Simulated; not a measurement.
# Ta2H: further runs on the relaxed cell

This session takes Ta2H and sets out to relax it again with other functionals.

Computed with an electronic-structure code (DFT PBE, scalar-relativistic, plane waves, PAW, unless a step's input says otherwise).

1 further run of the same task is left out (it didn't finish).

### 1 Starting point

The structure is orthorhombic, space group C222 (No. 21). The conventional cell has a = 3.424 Å, b = 4.771 Å, c = 4.798 Å, α = 90.00°, β = 90.00°, γ = 90.00°. Ta (site symmetry 2) is surrounded by 2 H at 1.94 Å. Around H (site symmetry 222) lie 4 Ta at 1.94 Å.

Coordinates:

```cif
data_structure
_symmetry_space_group_name_H-M 'C222'
_symmetry_Int_Tables_number 21
_cell_length_a 3.4235
_cell_length_b 4.7710
_cell_length_c 4.7982
_cell_angle_alpha 90.000
_cell_angle_beta 90.000
_cell_angle_gamma 90.000
_cell_volume 78.37
loop_
_atom_site_label
_atom_site_type_symbol
_atom_site_symmetry_multiplicity
_atom_site_Wyckoff_symbol
_atom_site_fract_x
_atom_site_fract_y
_atom_site_fract_z
_atom_site_occupancy
Ta1 Ta 4 k 0.25000 0.25000 0.26432 1
H1 H 2 a 0.00000 0.00000 0.00000 1
```

It goes back to an entry of the Materials Project, which need not be the stable form.

This cell was relaxed beforehand with the same method: volume 13.06 Å³/atom, gap on the mesh none (metal).

### 2 Relaxing with LDA

File input.yaml:

```yaml
crystal:
  lattice:
    - [1.7117573629, -2.3855173672, 0.0]
    - [1.7117573629, 2.3855173672, 0.0]
    - [0.0, 0.0, 4.7982381668]
  atoms:
    - { symbol: Ta, position: [0.0, 0.5, 0.2643246924] }
    - { symbol: Ta, position: [0.5, 0.0, 0.7356753076] }
    - { symbol: H, position: [0.0, 0.0, 0.0] }
basis:
  ecutwfc: 420
kpoints:
  mp_grid: { grid: [16, 16, 10] }
hamiltonian:
  xc: lda
scf:
  occupations: { method: gaussian, width: 0.1 }
output:
  forces: true
  stress: true
  eigenvalues: true
relax:
  adjacent_minimum: "off"
  f_tol: 0.005
  max_steps: 50
  cell: { stress_tol: 0.05 }
```

On the command line:

```bash
$ dft run input.yaml --threads 1 --pin off --max-ram 2560MiB --backend cpu --events-out ev --progress --plain --runs-dir out
```

Log:

```text
Warning: RAYON_NUM_THREADS=1 ignored (pool sized by the plan → 1); use --threads N
Engine: dft, aarch64-unknown-linux-gnu
Pseudopotentials: kind: paw
Pseudopotential: Ta, paw, valence charge 13, recommended cutoff 420 eV (normal), Ta.paw
Pseudopotential: H, paw, valence charge 1, recommended cutoff 420 eV (normal), H.paw
Functional definition: SPW92
  exchange = slater_x
  correlation = pw_c
Crystal: 3 atoms, lattice volume = 39.187 Å³
Basis set: ecut = 420 eV, 763 PW (Γ)
Bands: 18, of which v1, the nominal top of the filled ones, is band 14 counted from 1 (13 counted from 0)
Symmetry: 4 space group operations
Space group: C222 (ITA 21), of the structure as read, at distance tolerance 3.4e-5 Å
k-points: 438 of 2560 (time reversal used)
Non-local potential: Ta, projectors of the file, l = 0: 3, l = 1: 2, l = 2: 2, l = 3: 1
Non-local potential: H, projectors of the file, l = 0: 2, l = 1: 1
PAW form: soft (Blöchl's): semilocal exchange-correlation on the pseudo side does not see the compensation charge
PAW frozen core: Ta, regenerated for the run's functional, and the local potential with it (the file was generated under x = pbe(κ = 0.804, μ = 0.2195149727645171), c = pbe(β = 0.06672455060314922))
PAW one-centre angular grid: Ta, 590 points (default); XC on 64 Gauss nodes
PAW one-centre angular grid: H, 110 points (default); XC on 64 Gauss nodes
Initial density: superposition of atomic densities (neutral atoms: chi_scale 0, normalization atom), corrected by the library's trained network
Initial wavefunctions: pseudopotential atomic-orbital guess
Functional: x = slater, c = lda
SCF iter   1: F=—  HF=-19381.363155 eV  |F-HF|=—  |Δ(HF+E_count)|=         —  Δρ=6.46e-3  dr2=1.56e-2  ethr=1.77e-3  ⟨swp⟩=5.3  Hψ=34854  notcnv=0
preconditioner: auto → none  [metal: Δε(μ)=0.003 eV  Ē_g=5.711 eV  σ=0.100 eV  W_gap=0.02  n_scr=6 (ndim 8)  ℏωp=19.7 eV  f_vac=0.000  D(μ)=1.46/eV (n_scr^D=6)  sad-step TF]
SCF iter   2: F=—  HF=-19381.360068 eV  |F-HF|=—  |Δ(HF+E_count)|=   3.09e-3  Δρ=3.75e-3  dr2=5.67e-3  ethr=5.79e-5  ⟨swp⟩=1.4  Hψ=11836  notcnv=0
SCF iter   3: F=—  HF=-19381.358395 eV  |F-HF|=—  |Δ(HF+E_count)|=   1.67e-3  Δρ=4.17e-4  dr2=3.38e-5  ethr=2.10e-5  ⟨swp⟩=2.0  Hψ=10175  notcnv=0
SCF iter   4: F=—  HF=-19381.358379 eV  |F-HF|=—  |Δ(HF+E_count)|=   1.58e-5  Δρ=1.07e-4  dr2=6.84e-6  ethr=1.25e-7  ⟨swp⟩=2.0  Hψ=13674  notcnv=0
SCF iter   5: F=—  HF=-19381.358379 eV  |F-HF|=—  |Δ(HF+E_count)|=   2.91e-7  Δρ=5.60e-5  dr2=5.73e-6  ethr=2.53e-8  ⟨swp⟩=2.2  Hψ=12446  notcnv=0
SCF iter   6: F=—  HF=-19381.358377 eV  |F-HF|=—  |Δ(HF+E_count)|=   1.25e-6  Δρ=2.17e-5  dr2=8.35e-7  ethr=2.12e-8  ⟨swp⟩=2.1  Hψ=9546  notcnv=0
SCF iter   7: F=-19381.358377 eV  HF=-19381.358377 eV  |F-HF|=4.77e-8  |Δ(HF+E_count)|=   2.00e-7  Δρ=6.19e-6  dr2=5.38e-8  ethr=3.70e-10  ⟨swp⟩=4.4  Hψ=31837  notcnv=0
SCF 1 converged in 7 iterations: F = -19381.358377 eV  dr2 = 5.38e-8
relax step   1: F+E_penalty+E_count = -19381.35837725 eV  Δ(F+E_penalty+E_count) = +0.000e0 eV  max|allowed force component| = 1.100e-1 eV/Å  Δτ_max = 0.0000 Å  P = -10.739 GPa  Ω = 39.187 Å³  (7 SCF iters, dr2 threshold 1.00e-7 eV, accepted)
Crystal: 3 atoms, lattice volume = 34.267 Å³
Basis set: ecut = 420 eV, 653 PW (Γ)
Initial density: handed on by an earlier stage of this run
Initial wavefunctions: those handed on with the density
iter 1 solved again at ethr=2.25e-4 eV; its pass at ethr=3.10e-3 eV (dr2=6.07e-2 eV) is discarded
SCF iter   1: F=—  HF=-19381.229726 eV  |F-HF|=—  |Δ(HF+E_count)|=         —  Δρ=9.84e-3  dr2=6.04e-2  ethr=2.25e-4  ⟨swp⟩=1.0  Hψ=50930  notcnv=0
preconditioner: auto → none  [metal: Δε(μ)=0.010 eV  Ē_g=6.476 eV  σ=0.100 eV  W_gap=0.05  n_scr=6 (ndim 8)  ℏωp=21.0 eV  f_vac=0.000  D(μ)=1.27/eV (n_scr^D=6)]
SCF iter   2: F=—  HF=-19381.221030 eV  |F-HF|=—  |Δ(HF+E_count)|=   8.70e-3  Δρ=4.93e-3  dr2=2.16e-2  ethr=2.24e-4  ⟨swp⟩=2.1  Hψ=13095  notcnv=0
SCF iter   3: F=—  HF=-19381.215977 eV  |F-HF|=—  |Δ(HF+E_count)|=   5.05e-3  Δρ=2.31e-3  dr2=1.19e-3  ethr=8.01e-5  ⟨swp⟩=2.0  Hψ=11065  notcnv=0
SCF iter   4: F=—  HF=-19381.216175 eV  |F-HF|=—  |Δ(HF+E_count)|=   1.98e-4  Δρ=4.81e-4  dr2=2.85e-5  ethr=4.40e-6  ⟨swp⟩=1.9  Hψ=11060  notcnv=0
SCF iter   5: F=—  HF=-19381.216217 eV  |F-HF|=—  |Δ(HF+E_count)|=   4.22e-5  Δρ=6.27e-5  dr2=3.80e-7  ethr=1.05e-7  ⟨swp⟩=2.1  Hψ=10274  notcnv=0
SCF iter   6: F=-19381.216218 eV  HF=-19381.216218 eV  |F-HF|=1.90e-9  |Δ(HF+E_count)|=   1.10e-6  Δρ=5.53e-6  dr2=3.25e-9  ethr=1.11e-9  ⟨swp⟩=6.3  Hψ=35782  notcnv=0
SCF 2 converged in 6 iterations: F = -19381.216218 eV  dr2 = 3.25e-9
relax step   2: F+E_penalty+E_count = -19381.21621818 eV  Δ(F+E_penalty+E_count) = +1.422e-1 eV  max|allowed force component| = 9.897e-1 eV/Å  Δτ_max = 0.0301 Å  P = +22.556 GPa  Ω = 34.267 Å³  energy of the carried Pulay correction = +2.927e-3 eV  (6 SCF iters, dr2 threshold 3.00e-7 eV, rejected (line search))
Crystal: 3 atoms, lattice volume = 37.444 Å³
Basis set: ecut = 420 eV, 729 PW (Γ)
iter 1 solved again at ethr=1.97e-4 eV; its pass at ethr=3.10e-3 eV (dr2=5.32e-2 eV) is discarded
SCF iter   1: F=—  HF=-19381.440683 eV  |F-HF|=—  |Δ(HF+E_count)|=         —  Δρ=7.75e-3  dr2=5.23e-2  ethr=1.97e-4  ⟨swp⟩=1.0  Hψ=50513  notcnv=0
preconditioner: auto → none  [metal: Δε(μ)=0.008 eV  Ē_g=5.990 eV  σ=0.100 eV  W_gap=0.04  n_scr=6 (ndim 8)  ℏωp=20.1 eV  f_vac=0.000  D(μ)=1.41/eV (n_scr^D=6)]
SCF iter   2: F=—  HF=-19381.433501 eV  |F-HF|=—  |Δ(HF+E_count)|=   7.18e-3  Δρ=4.29e-3  dr2=2.18e-2  ethr=1.94e-4  ⟨swp⟩=2.1  Hψ=13315  notcnv=0
SCF iter   3: F=—  HF=-19381.428141 eV  |F-HF|=—  |Δ(HF+E_count)|=   5.36e-3  Δρ=1.87e-3  dr2=8.05e-4  ethr=8.09e-5  ⟨swp⟩=2.0  Hψ=11676  notcnv=0
SCF iter   4: F=—  HF=-19381.428211 eV  |F-HF|=—  |Δ(HF+E_count)|=   6.96e-5  Δρ=3.45e-4  dr2=1.48e-5  ethr=2.98e-6  ⟨swp⟩=2.0  Hψ=10698  notcnv=0
SCF iter   5: F=—  HF=-19381.428230 eV  |F-HF|=—  |Δ(HF+E_count)|=   1.98e-5  Δρ=4.92e-5  dr2=2.56e-7  ethr=5.47e-8  ⟨swp⟩=2.4  Hψ=10619  notcnv=0
SCF iter   6: F=—  HF=-19381.428231 eV  |F-HF|=—  |Δ(HF+E_count)|=   9.24e-7  Δρ=3.85e-6  dr2=2.18e-9  ethr=9.47e-10  ⟨swp⟩=2.5  Hψ=13970  notcnv=0
SCF iter   7: F=—  HF=-19381.428231 eV  |F-HF|=—  |Δ(HF+E_count)|=  5.46e-10  Δρ=4.38e-7  dr2=5.11e-11  ethr=8.07e-12  ⟨swp⟩=2.7  Hψ=13172  notcnv=0
SCF iter   8: F=-19381.428231 eV  HF=-19381.428231 eV  |F-HF|=1.09e-11  |Δ(HF+E_count)|=  1.09e-11  Δρ=7.75e-8  dr2=7.40e-13  ethr=1.00e-12  ⟨swp⟩=6.7  Hψ=35175  notcnv=0
SCF 3 converged in 8 iterations: F = -19381.428231 eV  dr2 = 7.40e-13
relax step   3: F+E_penalty+E_count = -19381.42823141 eV  Δ(F+E_penalty+E_count) = -6.985e-2 eV  max|allowed force component| = 9.336e-3 eV/Å  Δτ_max = 0.0015 Å  P = -1.684 GPa  Ω = 37.444 Å³  energy of the carried Pulay correction = +9.933e-4 eV  (8 SCF iters, accepted)
[... 11 lines left out ...]
relax step   4: F+E_penalty+E_count = -19381.42946763 eV  Δ(F+E_penalty+E_count) = -1.236e-3 eV  max|allowed force component| = 3.173e-2 eV/Å  Δτ_max = 0.0019 Å  P = +0.576 GPa  Ω = 37.105 Å³  energy of the carried Pulay correction = +1.192e-3 eV  (6 SCF iters, dr2 threshold 3.00e-7 eV, accepted)
[... 12 lines left out ...]
relax step   5: F+E_penalty+E_count = -19381.43014505 eV  Δ(F+E_penalty+E_count) = -6.774e-4 eV  max|allowed force component| = 1.252e-3 eV/Å  Δτ_max = 0.0016 Å  P = +0.000 GPa  Ω = 37.178 Å³  energy of the carried Pulay correction = +1.149e-3 eV  (6 SCF iters, dr2 threshold 3.00e-7 eV, accepted)
[... 10 lines left out ...]
relax step   6: F+E_penalty+E_count = -19381.42916488 eV  Δ(F+E_penalty+E_count) = +9.802e-4 eV  max|allowed force component| = 1.372e-3 eV/Å  Δτ_max = 0.0000 Å  P = -0.026 GPa  Ω = 37.178 Å³  stress off target by 6.51e-2 GPa  SCF on the basis re-selected at this cell (its energy is not comparable with the rows above)  (6 SCF iters)
[... 13 lines left out ...]
relax step   7: F+E_penalty+E_count = -19381.42917116 eV  Δ(F+E_penalty+E_count) = -6.287e-6 eV  max|allowed force component| = 6.135e-4 eV/Å  Δτ_max = 0.0001 Å  P = +0.001 GPa  Ω = 37.174 Å³  energy of the carried Pulay correction = +2.873e-6 eV  (6 SCF iters, dr2 threshold 1.06e-8 eV, accepted)
iter 1 solved again at ethr=1.02e-7 eV; its pass at ethr=3.10e-3 eV (dr2=2.76e-5 eV) is discarded
SCF iter   1: F=—  HF=-19381.429168 eV  |F-HF|=—  |Δ(HF+E_count)|=         —  Δρ=9.20e-7  dr2=7.93e-11  ethr=1.02e-7  ⟨swp⟩=3.2  Hψ=55297  notcnv=0
eigensolver tolerance schedule: the retry pair's looser diagonalisation over-reported the residual by 348005.47 of it (diagonalisation noise at an unbounded share of the residual, at the tolerance the schedule requests for it); recorded, not acted on — ethr = c·dr2/N_el stays at c = 1.0e-1
SCF iter   2: F=—  HF=-19381.429168 eV  |F-HF|=—  |Δ(HF+E_count)|=   4.10e-7  Δρ=5.10e-7  dr2=3.63e-11  ethr=1.00e-12  ⟨swp⟩=3.8  Hψ=20120  notcnv=0
iter 3 did not close the SCF: its close was put off for the readings that it lacked (scf_convergence_deferred on its scf_iter line)
SCF iter   3: F=-19381.429168 eV  HF=-19381.429168 eV  |F-HF|=0.00e0  |Δ(HF+E_count)|=    0.00e0  Δρ=3.51e-7  dr2=1.01e-11  ethr=1.00e-12  ⟨swp⟩=1.0  Hψ=7884  notcnv=0
iter 4 did not close the SCF: its close was put off for the readings that it lacked (scf_convergence_deferred on its scf_iter line)
SCF iter   4: F=-19381.429168 eV  HF=-19381.429168 eV  |F-HF|=1.82e-11  |Δ(HF+E_count)|=    0.00e0  Δρ=1.06e-7  dr2=1.10e-11  ethr=1.00e-12  ⟨swp⟩=1.0  Hψ=7884  notcnv=0
iter 5 did not close the SCF: its close was put off for the readings that it lacked (scf_convergence_deferred on its scf_iter line)
SCF iter   5: F=-19381.429168 eV  HF=-19381.429168 eV  |F-HF|=7.28e-12  |Δ(HF+E_count)|=    0.00e0  Δρ=2.98e-8  dr2=4.66e-13  ethr=1.00e-12  ⟨swp⟩=1.0  Hψ=7884  notcnv=0
iter 6 did not close the SCF: its close was put off for the readings that it lacked (scf_convergence_deferred on its scf_iter line)
SCF iter   6: F=-19381.429168 eV  HF=-19381.429168 eV  |F-HF|=3.64e-12  |Δ(HF+E_count)|=    0.00e0  Δρ=1.45e-8  dr2=1.08e-13  ethr=1.00e-12  ⟨swp⟩=1.0  Hψ=7884  notcnv=0
SCF iter   7: F=-19381.429168 eV  HF=-19381.429168 eV  |F-HF|=0.00e0  |Δ(HF+E_count)|=    0.00e0  Δρ=7.87e-9  dr2=1.74e-14  ethr=1.00e-12  ⟨swp⟩=3.5  Hψ=25922  notcnv=0
SCF 8 converged in 7 iterations: F = -19381.429168 eV  dr2 = 1.74e-14
relax step   8: F+E_penalty+E_count = -19381.42916840 eV  Δ(F+E_penalty+E_count) = +2.763e-6 eV  max|allowed force component| = 6.136e-4 eV/Å  Δτ_max = 0.0000 Å  P = +0.001 GPa  Ω = 37.174 Å³  stress off target by 1.01e-2 GPa  SCF on the basis re-selected at this cell (its energy is not comparable with the rows above)  (7 SCF iters)
basis re-selected at this cell: Δ(F+E_penalty+E_count) = +2.763e-6 eV, ΔP = -0.000 GPa vs the last step (what re-selecting the basis moved, of the pressure what is left beyond the Pulay correction that the steps carried, after the strain that the cell walked since its last selection, with what the two solves' SCF thresholds leave and, on support functions, any second-order correction that the steps lacked; it is no measure of the basis error at this ecutwfc). This SCF's stress stands 1.01e-2 GPa from its target on what of the cell is left free (relax.cell.stress_tol is 5.00e-2 GPa) and its largest allowed force component is 6.14e-4 eV/Å (relax.f_tol is 5.00e-3 eV/Å): within both
SCF converged after 7 iterations
Free energy (F): -19381.429168 eV
Harris-Foulkes:  -19381.429168 eV  (|F-HF|=0.00e0)
Internal energy: -19381.422289 eV  (E = F + TS)
E sigma→0 (E₀):  -19381.425729 eV
Entropy (-TS):   -0.006879 eV (-2.293 meV/atom)
Fermi energy:    18.235431 eV
--- Per-component energies (eV) ---
  E_band       = -213.213484
  E_kinetic    = 750.378276
  E_local      = -1116.258433  (includes V_loc(G=0)·N_el)
  E_nonlocal   = 42.609028
  E_hartree    = 384.884611
  E_xc         = -444.423743
  E_vxc        = -422.146423  (∫ρ·V_xc dr)
  E_paw        = -16298.847869  (= ΣΔE_a)
  E_vpaw       = -237.564196  (= ΣTr[D̂ρ^β])
  E_aug_tail   = -0.000956  (compensation charges beyond the density's cutoff)
  E_ewald      = -2700.281009
  E_core_change = 0.517806  (= ΣΔE_core)
  E_smearing   = -0.006879  (= −TS)
  E_closure    = 0.000000  (closes the sum)
  Σ components = -19381.429168   (vs F -19381.429168, Δ=0.00e0)
--- Forces (eV/Å), atoms counted from 1 ---
  atom   1  Ta     0.00000000     0.00000000     0.00061362
  atom   2  Ta     0.00000000     0.00000000    -0.00061362
  atom   3  H      0.00000000     0.00000000     0.00000000
  max |Σ_I F_I| component: 8.67e-19 eV/Å
--- Stress (GPa, compression-positive) ---
        0.000732       0.000000       0.000000
        0.000000      -0.008548       0.000000
        0.000000       0.000000       0.010095
  P = ⅓ Tr σ = 0.0008 GPa (0.008 kbar)
--- Band table (eV; the first three rows and the last of 438) ---
  k-point 0: bands = ["-48.9880", "-48.8751", "-16.1548", "-15.3409", "-15.0095", "-15.0089", "-14.9825", "-14.9430", "8.4179", "13.6302", "15.2025", "17.6660", "18.5158", "18.5277", "18.9686", "21.4675", "21.7388", "21.9091"]
  k-point 1: bands = ["-48.9858", "-48.8774", "-16.1301", "-15.3335", "-15.0386", "-15.0107", "-14.9828", "-14.9489", "8.5095", "13.5681", "15.2510", "17.5084", "18.4738", "18.6198", "18.9729", "21.4694", "21.7209", "21.8470"]
  k-point 2: bands = ["-48.9793", "-48.8839", "-16.0585", "-15.3122", "-15.1216", "-15.0185", "-14.9838", "-14.9630", "8.7707", "13.3579", "15.3948", "17.2116", "18.2912", "18.9284", "18.9411", "21.4772", "21.4789", "21.8555"]
  k-point 437: bands = ["-48.8571", "-48.8200", "-15.9904", "-15.9124", "-15.6286", "-15.5220", "-15.4640", "-15.3018", "11.7027", "15.0635", "15.1183", "16.0680", "18.5934", "18.6786", "18.9983", "19.8445", "24.5423", "24.9254"]
--- Relaxed structure (6 steps of the walk, 5 accepted, 2 SCFs on fresh bases) ---
  F+E_penalty+E_count = -19381.42916840 eV   max|allowed force component| = 6.136e-4 eV/Å   (the final SCF, on the basis selected at the relaxed cell)
  cell:  # Å, volume = 37.1737 Å³
    - [1.6723047721892885, -2.349937903321691, 0.0]
    - [1.6723047721892885, 2.349937903321691, 0.0]
    - [0.0, 0.0, 4.729710497360914]
  atoms:
    - { symbol: Ta, position: [0.0, 0.5, 0.264720780757308] }
    - { symbol: Ta, position: [0.5, 0.0, 0.7352792192426918] }
    - { symbol: H, position: [0.0, 0.0, 0.0] }
```

It took 4.2 min on 1 thread of Arm Neoverse V1, shared host; peak memory 0.58 GiB.

The steps of the relaxation:

| step | energy from step 1 (eV/cell) | largest force component (eV/Å) | pressure (GPa) | volume (Å³) |
| --- | --- | --- | --- | --- |
| 1 | 0.0000 | 0.1100 | -10.74 | 39.19 |
| 2 | 0.1422 | 0.9897 | 22.56 | 34.27 |
| 3 | -0.0699 | 0.0093 | -1.68 | 37.44 |
| 4 | -0.0711 | 0.0317 | 0.58 | 37.11 |
| 5 | -0.0718 | 0.0013 | 0.00 | 37.18 |
| 6 | -0.0708 | 0.0014 | -0.03 | 37.18 |
| 7 | -0.0708 | 0.0006 | 0.00 | 37.17 |
| 8 | -0.0708 | 0.0006 | 0.00 | 37.17 |

Step 1 is the start. Steps 6, 8 each repeat the geometry before them on a plane-wave basis chosen anew, so the energy can jump there without any move. Step 2 was tried and not accepted.

Lengths and angles in the start's conventional setting:

|  | before | after | change |
| --- | --- | --- | --- |
| a (Å) | 3.424 | 3.345 | -2.3 % |
| b (Å) | 4.771 | 4.700 | -1.5 % |
| c (Å) | 4.798 | 4.730 | -1.4 % |
| volume (Å³/atom) | 13.06 | 12.39 | -5.1 % |
| shortest distance (Å) | 1.940 | 1.910 | -1.6 % |
| space group (0.01 Å) | C222 | C222 | same |

The run keeps the 4 symmetry operations of the start, so it could not have lowered the symmetry.

[end of part 1 of 3]
